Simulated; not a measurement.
# InP: a line through an energy map

One line of a two-coordinate grid on InP (F-43m, No. 216; 2 atoms in the cell): volume per atom is varied, at c/a of the conventional cell = 0.941.

The COD entry's cell or inner coordinates are ideal or old and differ from later refinements, so a difference from it is no clean test against experiment.

Computed with an electronic-structure code (DFT PBE, scalar-relativistic, plane waves, PAW, unless a step's input says otherwise).

19 further runs of the same task are left out: 19 set aside as unsound or not needed.

### 1 Starting point

Symmetry: F-43m, No. 216, cubic system. The conventional cell has a = 5.960 Å, b = 5.960 Å, c = 5.960 Å, α = 90.00°, β = 90.00°, γ = 90.00°. In (site symmetry -43m) is surrounded by 4 P at 2.58 Å. Around P (site symmetry -43m) lie 4 In at 2.58 Å.

As a file:

```cif
data_structure
_symmetry_space_group_name_H-M 'F-43m'
_symmetry_Int_Tables_number 216
_cell_length_a 5.9604
_cell_length_b 5.9604
_cell_length_c 5.9604
_cell_angle_alpha 90.000
_cell_angle_beta 90.000
_cell_angle_gamma 90.000
_cell_volume 211.75
loop_
_atom_site_label
_atom_site_type_symbol
_atom_site_symmetry_multiplicity
_atom_site_Wyckoff_symbol
_atom_site_fract_x
_atom_site_fract_y
_atom_site_fract_z
_atom_site_occupancy
In1 In 4 a 0.00000 0.00000 0.00000 1
P1 P 4 c 0.25000 0.25000 0.25000 1
```

This cell was relaxed beforehand with the same method: volume 26.47 Å³/atom, gap on the mesh 0.44 eV.

### 2 What is varied

The energy is mapped over volume and the cell's shape.

The axes are (1) volume per atom: 7 values from 24.35 to 28.59 Å³; (2) c/a of the conventional cell: 7 values from 0.834 to 1.200.

Nothing else is relaxed (symmetry fixes all fractional coordinates). Energies count from the relaxed crystal. Points are written as (first, second).

### 3 The run at (24.35 Å³, 0.941)

The input, input.yaml:

```yaml
crystal:
  lattice:
    - [0.0, 2.7835313427, 2.9577423681]
    - [2.9577423681, 0.0, 2.9577423681]
    - [2.9577423681, 2.7835313427, 0.0]
  atoms:
    - { symbol: In, position: [0.0, 0.0, 0.0] }
    - { symbol: P, position: [0.75, 0.75, 0.75] }
basis:
  ecutwfc: 420
kpoints:
  mp_grid: { grid: [12, 12, 12] }
hamiltonian:
  xc: pbe
  pseudopotentials: { kind: paw, paw: { folder: soft_1 } }
scf:
  occupations: { method: gaussian, width: 0.05 }
output:
  forces: true
  stress: true
  eigenvalues: true
```

Run with:

```sh
$ dft run input.yaml --threads 1 --pin off --max-ram 2048MiB --backend cpu --events-out ev --progress --plain --runs-dir out
```

What it wrote:

```text
Warning: RAYON_NUM_THREADS=1 ignored (pool sized by the plan → 1); use --threads N
Engine: dft, x86_64-unknown-linux-gnu
Pseudopotentials: kind: paw
Pseudopotential: In, paw, valence charge 13, recommended cutoff 420 eV (normal), <dir>
Pseudopotential: P, paw, valence charge 5, recommended cutoff 420 eV (normal), <dir>
Functional definition: PBE
  parameter kappa = 0.804
  parameter beta = 0.06672455060314922
  exchange = pbe_x(kappa = kappa, mu = beta*pi^2/3)
  correlation = pbe_c(beta = beta)
Crystal: 2 atoms, lattice volume = 48.702 Å³
Basis set: ecut = 420 eV, 925 PW (Γ), exchange–correlation on 60×60×60 points (8 copies of the dense FFT grid, shifted against one another)
Bands: 13, of which v1, the nominal top of the filled ones, is band 9 counted from 1 (8 counted from 0)
Symmetry: 8 space group operations
Space group: I-4m2 (ITA 119), of the structure as read, at distance tolerance 3.7e-5 Å
k-points: 163 of 1728 (time reversal used)
Non-local potential: In, projectors of the file, l = 0: 2, l = 1: 2, l = 2: 2, l = 3: 1
Non-local potential: P, projectors of the file, l = 0: 2, l = 1: 2, l = 2: 1
PAW form: soft (Blöchl's): semilocal exchange-correlation on the pseudo side does not see the compensation charge
PAW one-centre angular grid: In, 590 points (default); XC on 64 Gauss nodes
PAW one-centre angular grid: P, 110 points (default); XC on 64 Gauss nodes
Initial density: superposition of atomic densities (chi_scale 0.1, normalization cell, long waves kept (reshape's long-wave potential 0.00 eV rms))
Initial wavefunctions: pseudopotential atomic-orbital guess
Functional: x = pbe(κ = 0.804, μ = 0.2195149727645171), c = pbe(β = 0.06672455060314922)
SCF iter   1: F=—  HF=-6354.231183 eV  |F-HF|=—  |Δ(HF+E_count)|=         —  Δρ=3.60e-2  dr2=9.06e-1  ethr=3.10e-3  ⟨swp⟩=6.5  Hψ=14864  notcnv=0
preconditioner: auto → none  [insulator: Δε(μ)=0.994 eV  Ē_g=14.616 eV  σ=0.050 eV  W_gap=1.00  n_scr=14 (ndim 8)  ℏωp=22.6 eV  f_vac=0.000  D(μ)=0.00/eV (n_scr^D=0)  ε∞_Penn≈3.4]
SCF iter   2: F=—  HF=-6353.998571 eV  |F-HF|=—  |Δ(HF+E_count)|=   2.33e-1  Δρ=1.62e-2  dr2=8.81e-2  ethr=3.10e-3  ⟨swp⟩=3.2  Hψ=5149  notcnv=0
SCF iter   3: F=—  HF=-6353.990537 eV  |F-HF|=—  |Δ(HF+E_count)|=   8.03e-3  Δρ=6.49e-3  dr2=1.43e-2  ethr=4.89e-4  ⟨swp⟩=2.6  Hψ=3687  notcnv=0
SCF iter   4: F=—  HF=-6353.990873 eV  |F-HF|=—  |Δ(HF+E_count)|=   3.36e-4  Δρ=1.11e-3  dr2=4.27e-4  ethr=7.93e-5  ⟨swp⟩=3.0  Hψ=4238  notcnv=0
SCF iter   5: F=—  HF=-6353.990764 eV  |F-HF|=—  |Δ(HF+E_count)|=   1.09e-4  Δρ=2.27e-4  dr2=1.17e-5  ethr=2.37e-6  ⟨swp⟩=2.0  Hψ=3578  notcnv=0
SCF iter   6: F=—  HF=-6353.990779 eV  |F-HF|=—  |Δ(HF+E_count)|=   1.49e-5  Δρ=2.37e-5  dr2=1.85e-7  ethr=6.47e-8  ⟨swp⟩=2.8  Hψ=3615  notcnv=0
SCF iter   7: F=-6353.990779 eV  HF=-6353.990779 eV  |F-HF|=9.55e-10  |Δ(HF+E_count)|=   9.86e-8  Δρ=2.93e-6  dr2=4.07e-9  ethr=5.56e-10  ⟨swp⟩=7.3  Hψ=11464  notcnv=0
SCF 1 converged in 7 iterations: F = -6353.990779 eV  dr2 = 4.07e-9
SCF converged after 7 iterations
Free energy (F): -6353.990779 eV
Harris-Foulkes:  -6353.990779 eV  (|F-HF|=9.55e-10)
Internal energy: -6353.990779 eV  (E = F + TS)
E sigma→0 (E₀):  -6353.990779 eV
Fermi energy:    7.981522 eV
--- Per-component energies (eV) ---
  E_band       = -45.227417
  E_kinetic    = 288.997017
  E_local      = -1310.198315  (includes V_loc(G=0)·N_el)
  E_nonlocal   = 359.777823
  E_hartree    = 526.672109
  E_xc         = -216.010941
  E_vxc        = -150.704745  (∫ρ·V_xc dr)
  E_paw        = -4768.565288  (= ΣΔE_a)
  E_vpaw       = -286.443537  (= ΣTr[D̂ρ^β])
  E_aug_tail   = 0.000150  (compensation charges beyond the density's cutoff)
  E_ewald      = -1234.663334
  E_smearing   = -0.000000  (= −TS)
  E_closure    = 0.000000  (closes the sum)
  Σ components = -6353.990779   (vs F -6353.990779, Δ=0.00e0)
--- Forces (eV/Å), atoms counted from 1 ---
  atom   1  In    -0.00000000    -0.00000000     0.00000000
  atom   2  P      0.00000000     0.00000000     0.00000000
  max |Σ_I F_I| component: 4.16e-17 eV/Å
--- Stress (GPa, compression-positive) ---
        5.223392      -0.000000       0.000000
       -0.000000       7.214331       0.000000
        0.000000       0.000000       5.223392
  P = ⅓ Tr σ = 5.8870 GPa (58.870 kbar)
--- Band table (eV; the first three rows and the last of 163) ---
  k-point 0: bands = ["-6.8072", "-6.8072", "-6.7835", "-6.6348", "-6.6309", "-4.2819", "7.3652", "7.3652", "7.6297", "8.3333", "11.5111", "11.5936", "11.5936"]
  k-point 1: bands = ["-6.8136", "-6.8033", "-6.7837", "-6.6352", "-6.6304", "-4.1975", "6.5498", "7.2633", "7.4669", "8.9615", "11.5266", "11.7239", "11.7572"]
  k-point 2: bands = ["-6.8374", "-6.7930", "-6.7771", "-6.6359", "-6.6283", "-3.9517", "5.2537", "7.0142", "7.2570", "9.3706", "11.8132", "11.9993", "12.2157"]
  k-point 162: bands = ["-7.0114", "-6.7045", "-6.6836", "-6.6836", "-6.5820", "-1.6086", "1.8309", "4.7997", "4.7997", "8.9514", "9.3524", "17.2144", "17.2144"]
```

It took 22 s on 1 thread of AMD EPYC, shared host; peak memory 0.46 GiB.

That is 43 meV/atom from the zero.

### 4 Point (25.06 Å³, 0.941)

Changes to input.yaml since step 3:

```diff
@@ -2,5 +2,5 @@
   lattice:
-    - [0.0, 2.7835313427, 2.9577423681]
-    - [2.9577423681, 0.0, 2.9577423681]
-    - [2.9577423681, 2.7835313427, 0.0]
+    - [0.0, 2.8101761263, 2.9860547512]
+    - [2.9860547512, 0.0, 2.9860547512]
+    - [2.9860547512, 2.8101761263, 0.0]
   atoms:
```

Run with:

```sh
$ dft run input.yaml --threads 1 --pin off --max-ram 2048MiB --backend cpu --events-out ev --progress --plain --runs-dir out
```

What it wrote:

```text
Warning: RAYON_NUM_THREADS=1 ignored (pool sized by the plan → 1); use --threads N
[... 9 set-up lines as earlier in the session ...]
Crystal: 2 atoms, lattice volume = 50.114 Å³
Basis set: ecut = 420 eV, 949 PW (Γ), exchange–correlation on 60×60×60 points (8 copies of the dense FFT grid, shifted against one another)
Bands: 13, of which v1, the nominal top of the filled ones, is band 9 counted from 1 (8 counted from 0)
[... 2 set-up lines as earlier in the session ...]
k-points: 163 of 1728 (time reversal used)
[... 8 set-up lines as earlier in the session ...]
SCF iter   1: F=—  HF=-6354.261068 eV  |F-HF|=—  |Δ(HF+E_count)|=         —  Δρ=3.49e-2  dr2=8.81e-1  ethr=3.10e-3  ⟨swp⟩=6.4  Hψ=14813  notcnv=0
preconditioner: auto → none  [insulator: Δε(μ)=0.843 eV  Ē_g=14.502 eV  σ=0.050 eV  W_gap=1.00  n_scr=14 (ndim 8)  ℏωp=22.3 eV  f_vac=0.000  D(μ)=0.00/eV (n_scr^D=0)  ε∞_Penn≈3.4]
SCF iter   2: F=—  HF=-6354.040737 eV  |F-HF|=—  |Δ(HF+E_count)|=   2.20e-1  Δρ=1.59e-2  dr2=8.95e-2  ethr=3.10e-3  ⟨swp⟩=3.3  Hψ=5140  notcnv=0
SCF iter   3: F=—  HF=-6354.032173 eV  |F-HF|=—  |Δ(HF+E_count)|=   8.56e-3  Δρ=6.31e-3  dr2=1.45e-2  ethr=4.97e-4  ⟨swp⟩=2.6  Hψ=3690  notcnv=0
SCF iter   4: F=—  HF=-6354.032328 eV  |F-HF|=—  |Δ(HF+E_count)|=   1.55e-4  Δρ=1.05e-3  dr2=3.82e-4  ethr=8.03e-5  ⟨swp⟩=3.0  Hψ=4239  notcnv=0
SCF iter   5: F=—  HF=-6354.032242 eV  |F-HF|=—  |Δ(HF+E_count)|=   8.56e-5  Δρ=2.32e-4  dr2=1.25e-5  ethr=2.12e-6  ⟨swp⟩=2.0  Hψ=3571  notcnv=0
SCF iter   6: F=—  HF=-6354.032255 eV  |F-HF|=—  |Δ(HF+E_count)|=   1.28e-5  Δρ=2.64e-5  dr2=2.45e-7  ethr=6.97e-8  ⟨swp⟩=3.0  Hψ=3688  notcnv=0
SCF iter   7: F=-6354.032255 eV  HF=-6354.032255 eV  |F-HF|=3.48e-10  |Δ(HF+E_count)|=   7.40e-8  Δρ=3.07e-6  dr2=4.84e-9  ethr=5.56e-10  ⟨swp⟩=7.6  Hψ=11565  notcnv=0
SCF 1 converged in 7 iterations: F = -6354.032255 eV  dr2 = 4.84e-9
SCF converged after 7 iterations
Free energy (F): -6354.032255 eV
Harris-Foulkes:  -6354.032255 eV  (|F-HF|=3.48e-10)
Internal energy: -6354.032255 eV  (E = F + TS)
E sigma→0 (E₀):  -6354.032255 eV
Fermi energy:    7.529920 eV
--- Per-component energies (eV) ---
  E_band       = -50.624980
  E_kinetic    = 287.954146
  E_local      = -1327.484841  (includes V_loc(G=0)·N_el)
  E_nonlocal   = 359.684148
  E_hartree    = 532.843816
  E_xc         = -215.578639
  E_vxc        = -150.128837  (∫ρ·V_xc dr)
  E_paw        = -4768.494202  (= ΣΔE_a)
  E_vpaw       = -286.337238  (= ΣTr[D̂ρ^β])
  E_aug_tail   = 0.000146  (compensation charges beyond the density's cutoff)
  E_ewald      = -1222.956830
  E_smearing   = -0.000000  (= −TS)
  E_closure    = 0.000000  (closes the sum)
  Σ components = -6354.032255   (vs F -6354.032255, Δ=0.00e0)
--- Forces (eV/Å), atoms counted from 1 ---
  atom   1  In     0.00000000     0.00000000    -0.00000000
  atom   2  P     -0.00000000    -0.00000000     0.00000000
  max |Σ_I F_I| component: 2.08e-17 eV/Å
--- Stress (GPa, compression-positive) ---
        2.887823       0.000000      -0.000000
        0.000000       4.975857      -0.000000
       -0.000000      -0.000000       2.887823
  P = ⅓ Tr σ = 3.5838 GPa (35.838 kbar)
--- Band table (eV; the first three rows and the last of 163) ---
  k-point 0: bands = ["-7.1168", "-7.1168", "-7.0934", "-6.9603", "-6.9544", "-4.4530", "6.9952", "6.9952", "7.2545", "7.8054", "11.1380", "11.2261", "11.2261"]
  k-point 1: bands = ["-7.1222", "-7.1131", "-7.0936", "-6.9606", "-6.9539", "-4.3725", "6.1629", "6.8982", "7.0964", "8.4659", "11.1485", "11.3515", "11.3794"]
  k-point 2: bands = ["-7.1427", "-7.1038", "-7.0880", "-6.9612", "-6.9520", "-4.1378", "4.8984", "6.6603", "6.8970", "8.8964", "11.4123", "11.6185", "11.8125"]
  k-point 162: bands = ["-7.3005", "-7.0222", "-7.0047", "-7.0047", "-6.9101", "-1.9193", "1.5773", "4.5332", "4.5332", "8.6395", "8.9924", "16.6584", "16.6584"]
```

Run time: 21 s. Hardware: 1 thread of AMD EPYC, shared host; peak memory 0.46 GiB.

That is 22 meV/atom from the zero.

### 5 The same system, input altered

Changes to input.yaml since step 4:

```diff
@@ -13,3 +13,3 @@
 hamiltonian:
-  xc: pbe
+  xc: lda+u
   pseudopotentials: { kind: paw, paw: { folder: soft_1 } }
@@ -17,5 +17,6 @@
   occupations: { method: gaussian, width: 0.05 }
+  max_iter: 100
 output:
   forces: true
+  eigenvalues: true
   stress: true
-  eigenvalues: true
```

Run with:

```sh
$ dft run input.yaml --threads 1 --pin off --max-ram 2048MiB --backend cpu --events-out ev --progress --plain --runs-dir out
```

What it wrote:

```text
Error: YAML parse error: error: line 14 column 7: hamiltonian.xc: unknown variant `lda+u`, expected one of `lda`, `lda-pw`, `pw92`, `pbe`, `pbesol`, `rpbe`, `revpbe`, `blyp`, `pbe0`, `revpbe0`, `b3lyp`, `b3lyp5`, `hse06`, `wpbeh`, `hiss`, `lc_wpbe`, `cam_b3lyp`, `hf`, `r2scan`, `r2scanh`, `r2scan0`, `r2scan50`
  --> <input>:14:7
   |
12 |   mp_grid: { grid: [12, 12, 12] }
13 | hamiltonian:
14 |   xc: lda+u
   |       ^ hamiltonian.xc: unknown variant `lda+u`, expected one of `lda`, `lda-pw`, `pw92`, `pbe`, `pbesol`, `rpbe`, `revpbe`, `blyp`, `pbe0`, `revpbe0`, `b3lyp`, `b3lyp5`, `hse06`, `wpbeh`, `hiss`, `lc_wpbe`, `cam_b3lyp`, `hf`, `r2scan`, `r2scanh`, `r2scan0`, `r2scan50`
15 |   pseudopotentials: { kind: paw, paw: { folder: soft_1 } }
16 | scf:
   |
```

It took 0.05 s on 1 thread of AMD EPYC, shared host; peak memory 0.03 GiB.

### 6 Why it ended so

The run ended at the input check. It says: «line 14 column 7: hamiltonian.xc: unknown variant `lda+u`, expected one of `lda`, `lda-pw`, `pw92`, `pbe`, `pbesol`, `rpbe`, `revpbe`, `blyp`, ...»

In the input, hamiltonian.xc is lda+u. No functional of that name is defined in this program.

The cure: set hamiltonian.xc to pbe. Any name on the list would pass the check; a listed functional of a like name need not be the same functional.

### 7 Grid point (25.76 Å³, 0.941)

Changes to input.yaml since step 4:

```diff
@@ -2,5 +2,5 @@
   lattice:
-    - [0.0, 2.8101761263, 2.9860547512]
-    - [2.9860547512, 0.0, 2.9860547512]
-    - [2.9860547512, 2.8101761263, 0.0]
+    - [0.0, 2.8363250033, 3.0138401905]
+    - [3.0138401905, 0.0, 3.0138401905]
+    - [3.0138401905, 2.8363250033, 0.0]
   atoms:
```

Run with:

```sh
$ dft run input.yaml --threads 1 --pin off --max-ram 2048MiB --backend cpu --events-out ev --progress --plain --runs-dir out
```

What it wrote:

```text
[... 32 lines left out ...]
SCF 1 converged in 7 iterations: F = -6354.054898 eV  dr2 = 4.45e-9
SCF converged after 7 iterations
Free energy (F): -6354.054898 eV
Harris-Foulkes:  -6354.054898 eV  (|F-HF|=1.13e-9)
Internal energy: -6354.054898 eV  (E = F + TS)
E sigma→0 (E₀):  -6354.054898 eV
Fermi energy:    7.102190 eV
--- Per-component energies (eV) ---
  E_band       = -55.758843
  E_kinetic    = 286.979894
  E_local      = -1344.194824  (includes V_loc(G=0)·N_el)
  E_nonlocal   = 359.602510
  E_hartree    = 538.832986
  E_xc         = -215.174932
  E_vxc        = -149.589230  (∫ρ·V_xc dr)
  E_paw        = -4768.418629  (= ΣΔE_a)
  E_vpaw       = -286.223273  (= ΣTr[D̂ρ^β])
  E_aug_tail   = 0.000145  (compensation charges beyond the density's cutoff)
  E_ewald      = -1211.682047
  E_smearing   = -0.000000  (= −TS)
  E_closure    = -0.000000  (closes the sum)
  Σ components = -6354.054898   (vs F -6354.054898, Δ=0.00e0)
--- Forces (eV/Å), atoms counted from 1 ---
  atom   1  In    -0.00000000     0.00000000    -0.00000000
  atom   2  P      0.00000000     0.00000000     0.00000000
  max |Σ_I F_I| component: 4.16e-17 eV/Å
--- Stress (GPa, compression-positive) ---
        0.884191       0.000000      -0.000000
        0.000000       3.045734       0.000000
       -0.000000       0.000000       0.884191
  P = ⅓ Tr σ = 1.6047 GPa (16.047 kbar)
--- Band table (eV; the first three rows and the last of 163) ---
  k-point 0: bands = ["-7.4130", "-7.4130", "-7.3900", "-7.2709", "-7.2633", "-4.6156", "6.6471", "6.6471", "6.9012", "7.3032", "10.7839", "10.8770", "10.8770"]
  k-point 1: bands = ["-7.4176", "-7.4097", "-7.3902", "-7.2712", "-7.2629", "-4.5387", "5.7941", "6.5547", "6.7474", "7.9985", "10.7900", "10.9978", "11.0209"]
  k-point 2: bands = ["-7.4354", "-7.4012", "-7.3855", "-7.2717", "-7.2611", "-4.3144", "4.5610", "6.3272", "6.5578", "8.4461", "11.0323", "11.2569", "11.4315"]
  k-point 162: bands = ["-7.5782", "-7.3260", "-7.3113", "-7.3113", "-7.2232", "-2.2129", "1.3378", "4.2819", "4.2819", "8.3451", "8.6492", "16.1283", "16.1283"]
```

It took 23 s on 1 thread of AMD EPYC, shared host; peak memory 0.46 GiB.

Energy on the map's scale: 11 meV/atom.

### 8 The run at (26.47 Å³, 0.941)

Changes to input.yaml since step 7:

```diff
@@ -2,5 +2,5 @@
   lattice:
-    - [0.0, 2.8363250033, 3.0138401905]
-    - [3.0138401905, 0.0, 3.0138401905]
-    - [3.0138401905, 2.8363250033, 0.0]
+    - [0.0, 2.8619803397, 3.0411012004]
+    - [3.0411012004, 0.0, 3.0411012004]
+    - [3.0411012004, 2.8619803397, 0.0]
   atoms:
```

Run with:

```sh
$ dft run input.yaml --threads 1 --pin off --max-ram 2048MiB --backend cpu --events-out ev --progress --plain --runs-dir out
```

What it wrote:

```text
[... 32 lines left out ...]
SCF 1 converged in 7 iterations: F = -6354.061361 eV  dr2 = 5.43e-9
SCF converged after 7 iterations
Free energy (F): -6354.061361 eV
Harris-Foulkes:  -6354.061361 eV  (|F-HF|=3.41e-10)
Internal energy: -6354.061361 eV  (E = F + TS)
E sigma→0 (E₀):  -6354.061361 eV
Entropy (-TS):   -0.000000 eV (-0.000 meV/atom)
Fermi energy:    6.696892 eV
--- Per-component energies (eV) ---
  E_band       = -60.643987
  E_kinetic    = 286.069575
  E_local      = -1360.351262  (includes V_loc(G=0)·N_el)
  E_nonlocal   = 359.531525
  E_hartree    = 544.645953
  E_xc         = -214.798087
  E_vxc        = -149.083790  (∫ρ·V_xc dr)
  E_paw        = -4768.338910  (= ΣΔE_a)
  E_vpaw       = -286.102368  (= ΣTr[D̂ρ^β])
  E_aug_tail   = 0.000145  (compensation charges beyond the density's cutoff)
  E_ewald      = -1200.820299
  E_smearing   = -0.000000  (= −TS)
  E_closure    = -0.000000  (closes the sum)
  Σ components = -6354.061361   (vs F -6354.061361, Δ=0.00e0)
--- Forces (eV/Å), atoms counted from 1 ---
  atom   1  In    -0.00000000     0.00000000     0.00000000
  atom   2  P      0.00000000     0.00000000     0.00000000
  max |Σ_I F_I| component: 5.55e-17 eV/Å
--- Stress (GPa, compression-positive) ---
       -0.832262      -0.000000      -0.000000
        0.000000       1.382784       0.000000
       -0.000000       0.000000      -0.832262
  P = ⅓ Tr σ = -0.0939 GPa (-0.939 kbar)
--- Band table (eV; the first three rows and the last of 163) ---
  k-point 0: bands = ["-7.6965", "-7.6965", "-7.6738", "-7.5673", "-7.5582", "-4.7704", "6.3193", "6.3193", "6.5683", "6.8254", "10.4478", "10.5451", "10.5451"]
  k-point 1: bands = ["-7.7004", "-7.6934", "-7.6741", "-7.5676", "-7.5579", "-4.6967", "5.4418", "6.2311", "6.4185", "7.5582", "10.4499", "10.6617", "10.6805"]
  k-point 2: bands = ["-7.7158", "-7.6857", "-7.6700", "-7.5680", "-7.5563", "-4.4822", "4.2399", "6.0132", "6.2381", "8.0189", "10.6721", "10.9133", "11.0709"]
  k-point 162: bands = ["-7.8450", "-7.6165", "-7.6040", "-7.6040", "-7.5218", "-2.4903", "1.1113", "4.0446", "4.0446", "8.0667", "8.3217", "15.6231", "15.6231"]
```

It took 23 s on 1 thread of AMD EPYC, shared host; peak memory 0.46 GiB.

That is 8 meV/atom from the zero.

[end of part 1 of 2]
